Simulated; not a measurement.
# Monolayer ZnIn2S4: what a tunnelling microscope would see

Aim: relax monolayer ZnIn2S4, then simulate its STM images at several biases.

Computed with an electronic-structure code (DFT PBE+D3(BJ), scalar-relativistic, plane waves, PAW, unless a step's input says otherwise).

## 1. Starting point

It takes space group P3m1 (No. 156, trigonal). Conventional cell: a = 3.850 Å, b = 3.850 Å, c = 27.267 Å, α = 90.00°, β = 90.00°, γ = 120.00°. Around S (site symmetry 3m) lie 3 In at 2.35 Å. In (site symmetry 3m) is surrounded by 4 S at 2.35 to 2.47 Å. S (site symmetry 3m) is surrounded by 4 In at 2.47 to 2.62 Å. Around In (site symmetry 3m) lie 6 S at 2.62 Å. S (site symmetry 3m) is surrounded by 1 Zn at 2.47 Å and 3 In at 2.62 Å. Zn (site symmetry 3m) has 4 S at 2.36 to 2.47 Å as nearest neighbours. S (site symmetry 3m) has 3 Zn at 2.36 Å as nearest neighbours.

Structure file:

```cif
data_structure
_symmetry_space_group_name_H-M 'P 1'
_symmetry_Int_Tables_number 1
_cell_length_a 3.8500
_cell_length_b 3.8500
_cell_length_c 27.2673
_cell_angle_alpha 90.000
_cell_angle_beta 90.000
_cell_angle_gamma 120.000
_cell_volume 350.02
loop_
_atom_site_label
_atom_site_type_symbol
_atom_site_fract_x
_atom_site_fract_y
_atom_site_fract_z
_atom_site_occupancy
S1 S 0.00000 0.00000 0.33007 1
In1 In 0.66667 0.33333 0.35858 1
S2 S 0.66667 0.33333 0.44909 1
In2 In 0.33333 0.66667 0.49977 1
S3 S 0.00000 0.00000 0.55046 1
Zn1 Zn 0.00000 0.00000 0.64097 1
S4 S 0.33333 0.66667 0.66993 1
```

Free-standing sheet.

## 2. Relaxing the sheet and its cell in the plane

Input file input.yaml:

```yaml
crystal:
  lattice:
    - [3.85000095, 0.0, 0.0]
    - [-1.92500048, 3.33419863, 0.0]
    - [0.0, 0.0, 27.2673399389]
  atoms:
    - { symbol: S, position: [0.0, 0.0, 0.3300651996] }
    - { symbol: In, position: [0.66666667, 0.33333333, 0.3585762297] }
    - { symbol: S, position: [0.66666667, 0.33333333, 0.4490874399] }
    - { symbol: In, position: [0.33333333, 0.66666667, 0.49977372] }
    - { symbol: S, position: [0.0, 0.0, 0.5504600001] }
    - { symbol: Zn, position: [0.0, 0.0, 0.6409712103] }
    - { symbol: S, position: [0.33333333, 0.66666667, 0.6699348004] }
basis:
  ecutwfc: 420.0
  fft_grid_basis: typed
kpoints:
  mp_grid: { grid: [12, 12, 1] }
hamiltonian:
  xc: pbe
  dispersion: d3bj
  pseudopotentials: { kind: paw }
scf:
  occupations: { method: gaussian, width: 0.05 }
output:
  forces: true
  eigenvalues: true
  stress: true
efield:
  axis: 3
  dipole_correction: true
  ramp_width: 0.04
relax:
  adjacent_minimum: "off"
  f_tol: 0.02
  max_steps: 60
  cell: { fix: [c, alpha, beta], stress_tol: 0.05 }
```

Launch:

```sh
$ dft run input.yaml --threads 1 --pin off --max-ram 2211MiB --backend cpu --events-out ev --progress --plain --runs-dir out
```

The program printed:

```text
Warning: RAYON_NUM_THREADS=1 ignored (pool sized by the plan → 1); use --threads N
Engine: dft, aarch64-unknown-linux-gnu
Pseudopotentials: kind: paw
Pseudopotential: S, paw, valence charge 6, recommended cutoff 420 eV (normal), S.paw
Pseudopotential: In, paw, valence charge 13, recommended cutoff 420 eV (normal), In.paw
Pseudopotential: Zn, paw, valence charge 12, recommended cutoff 420 eV (normal), Zn.paw
Functional definition: PBE
  parameter kappa = 0.804
  parameter beta = 0.06672455060314922
  exchange = pbe_x(kappa = kappa, mu = beta*pi^2/3)
  correlation = pbe_c(beta = beta)
Crystal: 7 atoms, lattice volume = 350.022 Å³
Basis set: ecut = 420 eV, 6847 PW (Γ), exchange–correlation on 54×54×384 points (8 copies of the dense FFT grid, shifted against one another)
Bands: 38, of which v1, the nominal top of the filled ones, is band 31 counted from 1 (30 counted from 0)
Symmetry: 6 space group operations
Space group: P3m1 (ITA 156), of the structure as read, at distance tolerance 7.0e-5 Å
k-points: 19 of 144 (time reversal used)
Non-local potential: S, projectors of the file, l = 0: 2, l = 1: 2, l = 2: 2
Non-local potential: In, projectors of the file, l = 0: 2, l = 1: 2, l = 2: 2, l = 3: 2
Non-local potential: Zn, projectors of the file, l = 0: 2, l = 1: 2, l = 2: 3, l = 3: 1
PAW form: soft (Blöchl's): semilocal exchange-correlation on the pseudo side does not see the compensation charge
PAW one-centre angular grid: S, 110 points (default); XC on 64 Gauss nodes
PAW one-centre angular grid: In, 590 points (default); XC on 64 Gauss nodes
PAW one-centre angular grid: Zn, 590 points (default); XC on 64 Gauss nodes
Initial density: superposition of atomic densities (neutral atoms: chi_scale 0, normalization atom), corrected by the library's trained network
Initial wavefunctions: pseudopotential atomic-orbital guess
Functional: x = pbe(κ = 0.804, μ = 0.2195149727645171), c = pbe(β = 0.06672455060314922)
SCF iter   1: F=—  HF=-18127.925639 eV  |F-HF|=—  |Δ(HF+E_count)|=         —  Δρ=2.63e-3  dr2=7.07e-1  ethr=1.77e-3  p=-0.237 e·Å  D=-1.23e-1 V/Å  ΔV_dip=3.35 eV  dr2_dipole=3.55e-1  V_vac-E_F(+/−)=6.81/3.46 eV  ⟨swp⟩=10.9  Hψ=4085  notcnv=0  defer=1
efield: sawtooth ramp at fractional position 0.9800 (placed from the atoms, in the widest stretch of the axis that holds none; the zero of the levels goes with the place), width 0.0400; the density the first Hamiltonian is built on has a dipole p = -0.237 e·Å; the dipole correction subtracts the counter field D = -1.23e-1 V/Å, which shifts the + side's vacuum level by +3.35 eV against the − side's; the planar-averaged density in the ramp window peaks in size at 5.4e-6 e/Å³
preconditioner: auto → LDOS  [insulator: Δε(μ)=0.150 eV  Ē_g=12.236 eV  σ=0.050 eV  W_gap=0.83  n_scr=58 (ndim 8)  ℏωp=15.6 eV  f_vac=0.540  D(μ)=0.60/eV (n_scr^D=4)  ε∞_Penn≈2.6  β→1.0]
SCF iter   2: F=—  HF=-18136.734551 eV  |F-HF|=—  |Δ(HF+E_count)|=    8.81e0  Δρ=6.26e-2  dr2=5.39e2  ethr=1.14e-3  p=-0.619 e·Å  D=-3.20e-1 V/Å  ΔV_dip=8.73 eV  dr2_dipole=3.04e2  V_vac-E_F(+/−)=9.06/0.33 eV  ⟨swp⟩=4.1  Hψ=1558  notcnv=0  defer=41  recentre
SCF iter   3: F=—  HF=-18127.910426 eV  |F-HF|=—  |Δ(HF+E_count)|=    8.82e0  Δρ=2.27e-3  dr2=5.80e-1  ethr=1.14e-3  p=-0.246 e·Å  D=-1.27e-1 V/Å  ΔV_dip=3.46 eV  dr2_dipole=2.97e-1  V_vac-E_F(+/−)=6.82/3.35 eV  ⟨swp⟩=3.6  Hψ=1634  notcnv=0  defer=23
SCF iter   4: F=—  HF=-18127.889584 eV  |F-HF|=—  |Δ(HF+E_count)|=   2.08e-2  Δρ=1.93e-3  dr2=4.85e-1  ethr=9.36e-4  p=-0.253 e·Å  D=-1.31e-1 V/Å  ΔV_dip=3.56 eV  dr2_dipole=2.56e-1  V_vac-E_F(+/−)=6.84/3.28 eV  ⟨swp⟩=1.4  Hψ=886  notcnv=0  defer=30
SCF iter   5: F=—  HF=-18127.866913 eV  |F-HF|=—  |Δ(HF+E_count)|=   2.27e-2  Δρ=9.72e-4  dr2=1.08e-1  ethr=7.82e-4  p=-0.268 e·Å  D=-1.38e-1 V/Å  ΔV_dip=3.77 eV  dr2_dipole=5.74e-2  V_vac-E_F(+/−)=6.95/3.18 eV  ⟨swp⟩=1.9  Hψ=869  notcnv=0  defer=35
SCF iter   6: F=—  HF=-18127.863286 eV  |F-HF|=—  |Δ(HF+E_count)|=   3.63e-3  Δρ=6.26e-4  dr2=2.64e-3  ethr=1.75e-4  p=-0.274 e·Å  D=-1.42e-1 V/Å  ΔV_dip=3.86 eV  dr2_dipole=9.18e-4  V_vac-E_F(+/−)=7.00/3.14 eV  ⟨swp⟩=1.4  Hψ=708  notcnv=0  defer=39
SCF iter   7: F=—  HF=-18127.862677 eV  |F-HF|=—  |Δ(HF+E_count)|=   6.09e-4  Δρ=1.66e-4  dr2=1.99e-4  ethr=4.26e-6  p=-0.280 e·Å  D=-1.45e-1 V/Å  ΔV_dip=3.94 eV  dr2_dipole=6.31e-6  V_vac-E_F(+/−)=7.04/3.10 eV  ⟨swp⟩=2.1  Hψ=1092  notcnv=0  defer=38
SCF iter   8: F=—  HF=-18127.862731 eV  |F-HF|=—  |Δ(HF+E_count)|=   5.41e-5  Δρ=2.20e-4  dr2=2.46e-4  ethr=3.21e-7  p=-0.281 e·Å  D=-1.45e-1 V/Å  ΔV_dip=3.96 eV  dr2_dipole=5.96e-5  V_vac-E_F(+/−)=7.05/3.08 eV  ⟨swp⟩=2.0  Hψ=1270  notcnv=0  defer=38
SCF iter   9: F=—  HF=-18127.862687 eV  |F-HF|=—  |Δ(HF+E_count)|=   4.40e-5  Δρ=4.88e-5  dr2=2.23e-4  ethr=3.21e-7  p=-0.280 e·Å  D=-1.45e-1 V/Å  ΔV_dip=3.94 eV  dr2_dipole=1.29e-4  V_vac-E_F(+/−)=7.04/3.10 eV  ⟨swp⟩=2.0  Hψ=1096  notcnv=0  defer=38
SCF iter  10: F=—  HF=-18127.862684 eV  |F-HF|=—  |Δ(HF+E_count)|=   2.57e-6  Δρ=1.76e-5  dr2=1.49e-5  ethr=3.21e-7  p=-0.279 e·Å  D=-1.44e-1 V/Å  ΔV_dip=3.94 eV  dr2_dipole=7.12e-6  V_vac-E_F(+/−)=7.04/3.10 eV  ⟨swp⟩=1.0  Hψ=684  notcnv=0  defer=38
SCF iter  11: F=—  HF=-18127.862612 eV  |F-HF|=—  |Δ(HF+E_count)|=   7.20e-5  Δρ=1.63e-5  dr2=1.88e-5  ethr=2.41e-8  p=-0.279 e·Å  D=-1.44e-1 V/Å  ΔV_dip=3.94 eV  dr2_dipole=1.03e-5  V_vac-E_F(+/−)=7.04/3.10 eV  ⟨swp⟩=2.0  Hψ=1026  notcnv=0  defer=38
iter 12 did not close the SCF: its close was put off until two iterations running show no level that it waits for move by more than its bar (scf_convergence_deferred on its scf_iter line)
SCF iter  12: F=-18127.862612 eV  HF=-18127.862612 eV  |F-HF|=2.53e-8  |Δ(HF+E_count)|=   3.91e-7  Δρ=2.44e-6  dr2=2.46e-8  ethr=1.61e-10  p=-0.279 e·Å  D=-1.44e-1 V/Å  ΔV_dip=3.94 eV  dr2_dipole=5.86e-10  V_vac-E_F(+/−)=7.04/3.10 eV  ⟨swp⟩=15.3  Hψ=4094  notcnv=0
iter 13 did not close the SCF: its close was put off until two iterations running show no level that it waits for move by more than its bar (scf_convergence_deferred on its scf_iter line)
SCF iter  13: F=-18127.862612 eV  HF=-18127.862612 eV  |F-HF|=9.08e-9  |Δ(HF+E_count)|=   2.76e-8  Δρ=9.40e-7  dr2=5.45e-9  ethr=3.96e-11  p=-0.279 e·Å  D=-1.44e-1 V/Å  ΔV_dip=3.94 eV  dr2_dipole=7.81e-11  V_vac-E_F(+/−)=7.04/3.10 eV  ⟨swp⟩=3.1  Hψ=2690  notcnv=0
SCF iter  14: F=-18127.862612 eV  HF=-18127.862612 eV  |F-HF|=1.53e-9  |Δ(HF+E_count)|=   9.87e-9  Δρ=3.31e-7  dr2=7.89e-10  ethr=8.80e-12  p=-0.279 e·Å  D=-1.44e-1 V/Å  ΔV_dip=3.94 eV  dr2_dipole=4.36e-12  V_vac-E_F(+/−)=7.04/3.10 eV  ⟨swp⟩=2.9  Hψ=2523  notcnv=0
SCF 1 converged in 14 iterations: F = -18127.862612 eV  dr2 = 7.89e-10
relax step   1: F+E_penalty+E_count = -18127.86261208 eV  Δ(F+E_penalty+E_count) = +0.000e0 eV  max|allowed force component| = 2.097e0 eV/Å  Δτ_max = 0.0000 Å  P = +1.780 GPa  Ω = 350.022 Å³  fix = [c, alpha, beta]  reactions: c +0.944 GPa  (14 SCF iters, dr2 threshold 1.00e-7 eV, accepted)
[... from here on, the SCF cycles and remarks between the steps are left out ...]
relax step   2: F+E_penalty+E_count = -18128.43843482 eV  Δ(F+E_penalty+E_count) = -5.758e-1 eV  max|allowed force component| = 7.686e-1 eV/Å  Δτ_max = 0.1948 Å  P = +0.229 GPa  Ω = 357.630 Å³  energy of the carried Pulay correction = -9.205e-4 eV  fix = [c, alpha, beta]  reactions: c +0.440 GPa  (9 SCF iters, dr2 threshold 7.00e-7 eV, accepted)
relax step   3: F+E_penalty+E_count = -18128.53902211 eV  Δ(F+E_penalty+E_count) = -1.006e-1 eV  max|allowed force component| = 3.796e-1 eV/Å  Δτ_max = 0.1896 Å  P = -0.176 GPa  Ω = 353.348 Å³  energy of the carried Pulay correction = -4.049e-4 eV  fix = [c, alpha, beta]  reactions: c -0.132 GPa  (10 SCF iters, dr2 threshold 7.00e-7 eV, accepted)
relax step   4: F+E_penalty+E_count = -18128.57018269 eV  Δ(F+E_penalty+E_count) = -3.116e-2 eV  max|allowed force component| = 2.000e-1 eV/Å  Δτ_max = 0.0553 Å  P = -0.072 GPa  Ω = 356.298 Å³  energy of the carried Pulay correction = -7.607e-4 eV  fix = [c, alpha, beta]  reactions: c +0.047 GPa  (7 SCF iters, dr2 threshold 7.00e-7 eV, accepted)
relax step   5: F+E_penalty+E_count = -18128.58122010 eV  Δ(F+E_penalty+E_count) = -1.104e-2 eV  max|allowed force component| = 8.772e-2 eV/Å  Δτ_max = 0.0737 Å  P = -0.053 GPa  Ω = 356.316 Å³  energy of the carried Pulay correction = -7.628e-4 eV  fix = [c, alpha, beta]  reactions: c -0.052 GPa  (7 SCF iters, dr2 threshold 7.00e-7 eV, accepted)
relax step   6: F+E_penalty+E_count = -18128.58355817 eV  Δ(F+E_penalty+E_count) = -2.338e-3 eV  max|allowed force component| = 4.354e-2 eV/Å  Δτ_max = 0.0375 Å  P = +0.015 GPa  Ω = 356.369 Å³  energy of the carried Pulay correction = -7.693e-4 eV  fix = [c, alpha, beta]  reactions: c +0.056 GPa  (6 SCF iters, dr2 threshold 4.81e-7 eV, accepted)
relax step   7: F+E_penalty+E_count = -18128.58386102 eV  Δ(F+E_penalty+E_count) = -3.028e-4 eV  max|allowed force component| = 4.463e-2 eV/Å  Δτ_max = 0.0217 Å  P = +0.027 GPa  Ω = 355.521 Å³  energy of the carried Pulay correction = -6.673e-4 eV  fix = [c, alpha, beta]  reactions: c -0.038 GPa  (6 SCF iters, dr2 threshold 1.18e-7 eV, accepted)
relax step   8: F+E_penalty+E_count = -18128.58369226 eV  Δ(F+E_penalty+E_count) = +1.688e-4 eV  max|allowed force component| = 7.796e-2 eV/Å  Δτ_max = 0.0066 Å  P = -0.003 GPa  Ω = 356.266 Å³  energy of the carried Pulay correction = -7.569e-4 eV  fix = [c, alpha, beta]  (6 SCF iters, dr2 threshold 1.25e-7 eV, rejected (line search))
relax step   9: F+E_penalty+E_count = -18128.58400223 eV  Δ(F+E_penalty+E_count) = -1.412e-4 eV  max|allowed force component| = 1.991e-3 eV/Å  Δτ_max = 0.0032 Å  P = +0.001 GPa  Ω = 355.967 Å³  energy of the carried Pulay correction = -7.209e-4 eV  fix = [c, alpha, beta]  reactions: c -0.015 GPa  (9 SCF iters, accepted)
relax step  10: F+E_penalty+E_count = -18128.58470119 eV  Δ(F+E_penalty+E_count) = -6.990e-4 eV  max|allowed force component| = 2.078e-3 eV/Å  Δτ_max = 0.0000 Å  P = +0.000 GPa  Ω = 355.967 Å³  fix = [c, alpha, beta]  reactions: c -0.016 GPa  stress off target by 8.69e-3 GPa on what of the cell is left free  SCF on the basis re-selected at this cell (its energy is not comparable with the rows above)  (7 SCF iters)
basis re-selected at this cell: Δ(F+E_penalty+E_count) = -6.990e-4 eV, ΔP = -0.001 GPa vs the last step (what re-selecting the basis moved, of the pressure what is left beyond the Pulay correction that the steps carried, after the strain that the cell walked since its last selection, with what the two solves' SCF thresholds leave and, on support functions, any second-order correction that the steps lacked; it is no measure of the basis error at this ecutwfc). This SCF's stress stands 8.69e-3 GPa from its target on what of the cell is left free (relax.cell.stress_tol is 5.00e-2 GPa) and its largest allowed force component is 2.08e-3 eV/Å (relax.f_tol is 2.00e-2 eV/Å): within both
SCF converged after 7 iterations
Free energy (F): -18128.584701 eV
Harris-Foulkes:  -18128.584701 eV  (|F-HF|=6.28e-9)
Internal energy: -18128.583934 eV  (E = F + TS)
E sigma→0 (E₀):  -18128.584317 eV
Entropy (-TS):   -0.000767 eV (-0.110 meV/atom)
Fermi energy:    0.256687 eV
Dipole field:    D = -0.089237 V/Å  (p = -0.175548 e·Å, saw-weighted, corrected)
Work function:   Φ+ = 6.4893 eV   Φ− = 4.0560 eV
Levels:          The Fermi level and band energies are counted from a zero that moves with the ramp; work functions are not
--- Per-component energies (eV) ---
  E_band       = -539.283435
  E_kinetic    = 1043.713081
  E_local      = -44705.045915  (includes V_loc(G=0)·N_el)
  E_nonlocal   = 1465.545447
  E_hartree    = 21642.052512
  E_xc         = -953.762221
  E_vxc        = -597.241069  (∫ρ·V_xc dr)
  E_paw        = -12543.606045  (= ΣΔE_a)
  E_vpaw       = -1030.304325  (= ΣTr[D̂ρ^β])
  E_aug_tail   = -0.000306  (compensation charges beyond the density's cutoff)
  E_efield     = 0.007833  (sawtooth field / dipole correction)
  E_vefield    = -0.055685  (∫n·V_field dr)
  E_ewald      = 15924.253327
  E_disp       = -1.741646  (pairwise vdW)
  E_smearing   = -0.000767  (= −TS)
  E_closure    = -0.000000  (closes the sum)
  Σ components = -18128.584701   (vs F -18128.584701, Δ=0.00e0)
--- Forces (eV/Å), atoms counted from 1 ---
  atom   1  S      0.00000000    -0.00000000     0.00207841
  atom   2  In     0.00000000     0.00000000     0.00048798
  atom   3  S     -0.00000000    -0.00000000     0.00019603
  atom   4  In    -0.00000000    -0.00000000     0.00076831
  atom   5  S      0.00000000     0.00000000    -0.00016614
  atom   6  Zn    -0.00000000     0.00000000    -0.00134101
  atom   7  S     -0.00000000    -0.00000000    -0.00201936
  max |Σ_I F_I| component: 4.22e-6 eV/Å
--- Stress (GPa, compression-positive) ---
        0.008695      -0.000000       0.000000
       -0.000000       0.008695      -0.000000
        0.000000      -0.000000      -0.015907
  P = ⅓ Tr σ = 0.0005 GPa (0.005 kbar)
--- Band table (eV; the first three rows and the last of 19) ---
  k-point 0: bands = ["-15.9326", "-15.7385", "-15.7385", "-15.5817", "-15.5817", "-14.8159", "-14.8159", "-14.8123", "-14.6686", "-14.6686", "-14.5586", "-13.7176", "-12.7202", "-11.7650", "-6.7658", "-5.9221", "-5.9221", "-5.4152", "-5.3661", "-5.3661", "-4.4228", "-2.8453", "-2.8453", "-2.7266", "-1.8449", "-1.8449", "-1.5468", "-1.5468", "-0.9709", "0.0363", "0.2750", "0.2750", "1.5114", "2.7254", "3.3265", "3.8777", "4.1384", "4.1384"]
[... 3 lines left out ...]
--- Relaxed structure (9 steps of the walk, 8 accepted, 1 SCFs on fresh bases) ---
  F+E_penalty+E_count = -18128.58470119 eV   max|allowed force component| = 2.078e-3 eV/Å   (the final SCF, on the basis selected at the relaxed cell)
  cell:  # Å, volume = 355.9669 Å³
    - [3.8825591525117957, 2.9111635882695313e-9, 1.1059298057641177e-81]
    - [-1.9412795787770394, 3.362394856315414, 6.966740467132296e-82]
    - [7.832664020665819e-81, 1.021964611415858e-80, 27.2673399389]
  atoms:
    - { symbol: S, position: [-6.742791803530765e-18, -3.3713958973869634e-18, 0.31720230106551445] }
    - { symbol: In, position: [0.6666666666666666, 0.33333333333333326, 0.35957281111269207] }
    - { symbol: S, position: [0.6666666666666666, 0.33333333333333326, 0.4478847731245568] }
    - { symbol: In, position: [0.3333333333333332, 0.6666666666666665, 0.5065241811789327] }
    - { symbol: S, position: [3.9691476216516674e-19, 1.9845738082484859e-19, 0.5512171752377368] }
    - { symbol: Zn, position: [6.024802762730042e-18, 3.0124013774528283e-18, 0.6524644357895819] }
    - { symbol: S, position: [0.3333333333333332, 0.6666666666666665, 0.6640029224909845] }
```

Run time: 5.6 min. Hardware: 1 thread of Arm Neoverse V1, shared host; peak memory 0.6 GiB.

The steps of the relaxation:

| step | E - E(step 1) (eV/cell) | largest force component (eV/Å) |
| --- | --- | --- |
| 1 | 0.0000 | 2.0974 |
| 2 | -0.5758 | 0.7686 |
| 3 | -0.6764 | 0.3796 |
| 4 | -0.7076 | 0.2000 |
| 5 | -0.7186 | 0.0877 |
| 6 | -0.7209 | 0.0435 |
| 7 | -0.7212 | 0.0446 |
| 8 | -0.7211 | 0.0780 |
| 9 | -0.7214 | 0.0020 |
| 10 | -0.7221 | 0.0021 |

Step 1 is the start. Step 10 repeats the geometry before it on a plane-wave basis chosen anew for that cell, so its energy need not be comparable with the rows above. Step 8 was tried and not accepted.

|  | before | after | change |
| --- | --- | --- | --- |
| a (Å) | 3.850 | 3.883 | +0.8 % |
| b (Å) | 3.850 | 3.883 | +0.8 % |
| γ (°) | 120.00 | 120.00 | -0.0 % |
| thickness between outer atoms (Å) | 9.267 | 9.456 | +2.0 % |

The cell repeats along c, and a dipole correction in the vacuum removes the field between the copies.

Read from this run: work function 6.49 eV (top face), 4.06 eV (bottom face); dipole along +c -0.176 e·Å per cell.

## 3. The cell for the images

Clean surface before relaxation. Layers, bottom to top:

```
plane  atoms per cell  height over the lowest (Å)
    1               S                        0.00
    2              In                        1.16
    3               S                        3.56
    4              In                        5.16
    5               S                        6.38
    6             ZnS                        9.30
```

(Part 1 of 3 ends here.)
